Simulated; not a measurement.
**MnZn: energy of spin spirals**

Is the ferromagnetic state of MnZn stable against spirals with wavevectors from Γ to X? Methods of the runs shown: LAPW and crystal datasets. Companion runs by PAW are cited.

Computed with an electronic-structure code (DFT LDA, with the methods named in each step, unless a step's input says otherwise).

## (1) The starting structure

Symmetry: Pm-3m, No. 221, cubic system. The conventional cell has a = 3.070 Å, b = 3.070 Å, c = 3.070 Å, α = 90.00°, β = 90.00°, γ = 90.00°. Mn (site symmetry m-3m) has 8 Zn at 2.66 Å in its first shell of neighbours. Zn (site symmetry m-3m) is surrounded by 8 Mn at 2.66 Å.

Coordinates:

```xyz
2
Lattice="3.0700 0.0000 0.0000 0.0000 3.0700 0.0000 0.0000 0.0000 3.0700" Properties=species:S:1:pos:R:3 pbc="T T T"
Mn    0.0000    0.0000    0.0000
Zn    1.5350    1.5350    1.5350
```

Atoms are numbered in the order of the input: Mn1, Zn2.

## (2) Spiral at q = 0, LAPW

Input file input.yaml:

```yaml
crystal:
  lattice:
    - [3.07, 0.0, 0.0]
    - [0.0, 3.07, 0.0]
    - [0.0, 0.0, 3.07]
  atoms:
    - { symbol: Mn, position: [0.0, 0.0, 0.0], spin: 3.0, spin_axis: [1.0, 0.0, 0.0] }
    - { symbol: Zn, position: [0.5, 0.5, 0.5] }
magnetization:
  noncollinear: true
  spin_spiral: { q: [0.0, 0.0, 0.0] }
kpoints:
  mp_grid: { grid: [12, 12, 12] }
scf:
  occupations: { method: fermi_dirac, width: 0.03 }
  lower_state_search: "off"
hamiltonian:
  xc: lda
  pseudopotentials: { kind: all_electron, lapw: { basis_error: 0.001 } }
output:
  eigenvalues: false
```

The run is started by

```bash
> dft run input.yaml --threads 2 --pin off --max-ram 5120MiB --backend cpu --events-out ev --progress --plain --runs-dir out
```

The log of the run, shortened:

```text
settings of this run that can trade accuracy for cost: output.eigenvalues: false. Do not mix this run's numbers with those of runs without the same settings; the input reference describes each key
LAPW: plane waves up to 8.310 Å⁻¹, error target 1.0e-3 eV per atom; small_component_spin mean_spin; Mn in spheres of 1.321 Å, 15 of its electrons in bands, Dirac shells []; Zn in spheres of 1.338 Å, 20 of its electrons in bands, Dirac shells []
[...]
Pseudopotentials: kind: all_electron
Pseudopotential: Mn, LAPW, valence charge 15, Koelling and Harmon's equation, gaussian nucleus
Pseudopotential: Zn, LAPW, valence charge 20, Koelling and Harmon's equation, gaussian nucleus
Functional definition: SPW92
[...]
Crystal: 2 atoms, lattice volume = 28.934 Å³
Basis set: ecut = 263.09746544555446 eV, 257 PW (Γ), exchange–correlation at level 2
Bands: 44, of which v1, the nominal top of the filled ones, is band 35 counted from 1 (34 counted from 0)
Symmetry: 48 space group operations
k-points: 84 of 1728
Spin spiral: q = (0, 0, 0) of the reciprocal vectors; moments are told in the frame that turns with it, a site's in that at the site
[...]
Starting moments: Σ|m| = 3 μB on 1 of 2 sites
[...]
SCF iter   1: F=—  HF=-80271.044719 eV  |F-HF|=—  |Δ(HF+E_count)|=         —  Δρ=4.18e-2  dr2=8.99e-1  dr2_m=8.84e-3  ethr=2.57e-3  |M|=2.97e0 ∫|m|=3.13e0 μB  β_m=1.00  ⟨swp⟩=2.0  Hψ=23771  notcnv=0
[...]
the basis was enlarged: its passes take 1.2 MiB over the memory plan, 2 of 2 planned eigensolver slots
[...]
spin-set hold released at iteration 5 (site moments contracting): the magnetisation degrees of freedom join the quasi-Newton model from the next iteration; the mixer history was flushed
[...]
SCF iter  11: F=-80270.370210 eV  HF=-80270.370210 eV  |F-HF|=3.35e-10  |Δ(HF+E_count)|=   2.64e-8  Δρ=3.29e-6  dr2=3.07e-9  dr2_m=3.01e-10  ethr=6.39e-10  |M|=3.01e0 ∫|m|=3.27e0 μB  ⟨swp⟩=2.0  Hψ=10616  notcnv=0
[...]
SCF converged after 11 iterations
Magnetization: |M| = 3.0092 μB,  M = (+3.0092, -0.0000, +0.0000) μB
Absolute magnetization: 3.2703 μB (∫|m|)
  site 0: m = (+3.0718, -0.0000, +0.0000) μB, |m| = 3.0718 μB  (R = 1.32 Å)
  site 1: m = (-0.0738, +0.0000, +0.0000) μB, |m| = 0.0738 μB  (R = 1.34 Å)
Free energy (F): -80270.370210 eV
[...]
E sigma→0 (E₀):  -80270.368841 eV
Entropy (-TS):   -0.002738 eV (-1.369 meV/atom)
Fermi energy:    14.251172 eV
[...]
settings of this run that can trade accuracy for cost: output.eigenvalues: false. Do not mix this run's numbers with those of runs without the same settings; the input reference describes each key
```

Run time: 89 s. Hardware: 2 threads of Arm Neoverse V1, shared host; peak memory 0.72 GiB.

Result: moment of the cell in the turning frame 3.01 μB; moments (x, y, z) Mn1 (3.07, 0.00, 0.00), Zn2 (-0.07, 0.00, 0.00) μB.

## (3) Spiral at 0.5 of the way from Γ to X, LAPW

Edit input.yaml of step 2 so:

```diff
@@ -10,5 +10,5 @@
   noncollinear: true
-  spin_spiral: { q: [0.0, 0.0, 0.0] }
+  spin_spiral: { q: [0.0, 0.25, 0.0] }
 kpoints:
-  mp_grid: { grid: [12, 12, 12] }
+  mp_grid: { grid: [12, 12, 12], shift: [0.0, 0.5, 0.0] }
 scf:
```

The run is started by

```bash
> dft run input.yaml --threads 2 --pin off --max-ram 5120MiB --backend cpu --events-out ev --progress --plain --runs-dir out
```

The log of the run, shortened:

```text
settings of this run that can trade accuracy for cost: output.eigenvalues: false. Do not mix this run's numbers with those of runs without the same settings; the input reference describes each key
LAPW: plane waves up to 8.310 Å⁻¹, error target 1.0e-3 eV per atom; small_component_spin mean_spin; Mn in spheres of 1.321 Å, 15 of its electrons in bands, Dirac shells []; Zn in spheres of 1.338 Å, 20 of its electrons in bands, Dirac shells []
[...]
[... 4 set-up lines as earlier in the session ...]
[...]
Crystal: 2 atoms, lattice volume = 28.934 Å³
Basis set: ecut = 263.09746544555446 eV, 273 PW (Γ), exchange–correlation at level 2
[...]
spin-set hold released at iteration 5 (site moments contracting): the magnetisation degrees of freedom join the quasi-Newton model from the next iteration; the mixer history was flushed
[...]
SCF iter  12: F=-80270.344411 eV  HF=-80270.344411 eV  |F-HF|=1.22e-9  |Δ(HF+E_count)|=   1.05e-7  Δρ=2.87e-6  dr2=8.52e-10  dr2_m=1.04e-9  ethr=3.94e-12 (applied; sched 1.60e-12)  |M|=3.10e0 ∫|m|=3.39e0 μB  ⟨swp⟩=3.7  Hψ=25288  notcnv=0
[...]
SCF converged after 12 iterations
Magnetization: |M| = 3.1044 μB,  M = (+3.1044, +0.0000, +0.0000) μB
Absolute magnetization: 3.3917 μB (∫|m|)
  site 0: m = (+3.1980, +0.0000, +0.0000) μB, |m| = 3.1980 μB  (R = 1.32 Å)
  site 1: m = (-0.0453, -0.0000, +0.0000) μB, |m| = 0.0453 μB  (R = 1.34 Å)
Free energy (F): -80270.344411 eV
[...]
E sigma→0 (E₀):  -80270.342010 eV
Entropy (-TS):   -0.004802 eV (-2.401 meV/atom)
Fermi energy:    14.226457 eV
[...]
settings of this run that can trade accuracy for cost: output.eigenvalues: false. Do not mix this run's numbers with those of runs without the same settings; the input reference describes each key
```

It took 3.3 min on 2 threads of Arm Neoverse V1, shared host; peak memory 1.1 GiB.

Result: moment of the cell in the turning frame 3.10 μB; moments (x, y, z) Mn1 (3.20, 0.00, 0.00), Zn2 (-0.05, 0.00, 0.00) μB.

## (4) Spiral at 0.667 of the way from Γ to X, LAPW

Edit input.yaml of step 3 so:

```diff
@@ -10,5 +10,5 @@
   noncollinear: true
-  spin_spiral: { q: [0.0, 0.25, 0.0] }
+  spin_spiral: { q: [0.0, 0.3333333333, 0.0] }
 kpoints:
-  mp_grid: { grid: [12, 12, 12], shift: [0.0, 0.5, 0.0] }
+  mp_grid: { grid: [12, 12, 12] }
 scf:
```

The run is started by

```bash
> dft run input.yaml --threads 2 --pin off --max-ram 5120MiB --backend cpu --events-out ev --progress --plain --runs-dir out
```

The log of the run, shortened:

```text
settings of this run that can trade accuracy for cost: output.eigenvalues: false. Do not mix this run's numbers with those of runs without the same settings; the input reference describes each key
LAPW: plane waves up to 8.310 Å⁻¹, error target 1.0e-3 eV per atom; small_component_spin mean_spin; Mn in spheres of 1.321 Å, 15 of its electrons in bands, Dirac shells []; Zn in spheres of 1.338 Å, 20 of its electrons in bands, Dirac shells []
[...]
[... 4 set-up lines as earlier in the session ...]
[...]
Crystal: 2 atoms, lattice volume = 28.934 Å³
Basis set: ecut = 263.09746544555446 eV, 289 PW (Γ), exchange–correlation at level 2
[...]
spin-set hold released at iteration 5 (site moments contracting): the magnetisation degrees of freedom join the quasi-Newton model from the next iteration; the mixer history was flushed
[...]
SCF iter  12: F=-80270.327126 eV  HF=-80270.327126 eV  |F-HF|=8.73e-10  |Δ(HF+E_count)|=   8.26e-8  Δρ=3.38e-6  dr2=1.52e-9  dr2_m=1.17e-9  ethr=1.62e-11  |M|=3.13e0 ∫|m|=3.44e0 μB  ⟨swp⟩=3.0  Hψ=28488  notcnv=0
[...]
SCF converged after 12 iterations
Magnetization: |M| = 3.1283 μB,  M = (+3.1283, +0.0000, +0.0000) μB
Absolute magnetization: 3.4371 μB (∫|m|)
  site 0: m = (+3.2533, +0.0000, +0.0000) μB, |m| = 3.2533 μB  (R = 1.32 Å)
  site 1: m = (-0.0318, -0.0000, +0.0000) μB, |m| = 0.0318 μB  (R = 1.34 Å)
Free energy (F): -80270.327126 eV
[...]
E sigma→0 (E₀):  -80270.324497 eV
Entropy (-TS):   -0.005257 eV (-2.628 meV/atom)
Fermi energy:    14.235859 eV
[...]
settings of this run that can trade accuracy for cost: output.eigenvalues: false. Do not mix this run's numbers with those of runs without the same settings; the input reference describes each key
```

It took 3.9 min on 2 threads of Arm Neoverse V1, shared host; peak memory 1.2 GiB.

Read from it: moment of the cell in the turning frame 3.13 μB; moments (x, y, z) Mn1 (3.25, 0.00, 0.00), Zn2 (-0.03, 0.00, 0.00) μB.

(Continued in part 2 of 2.)
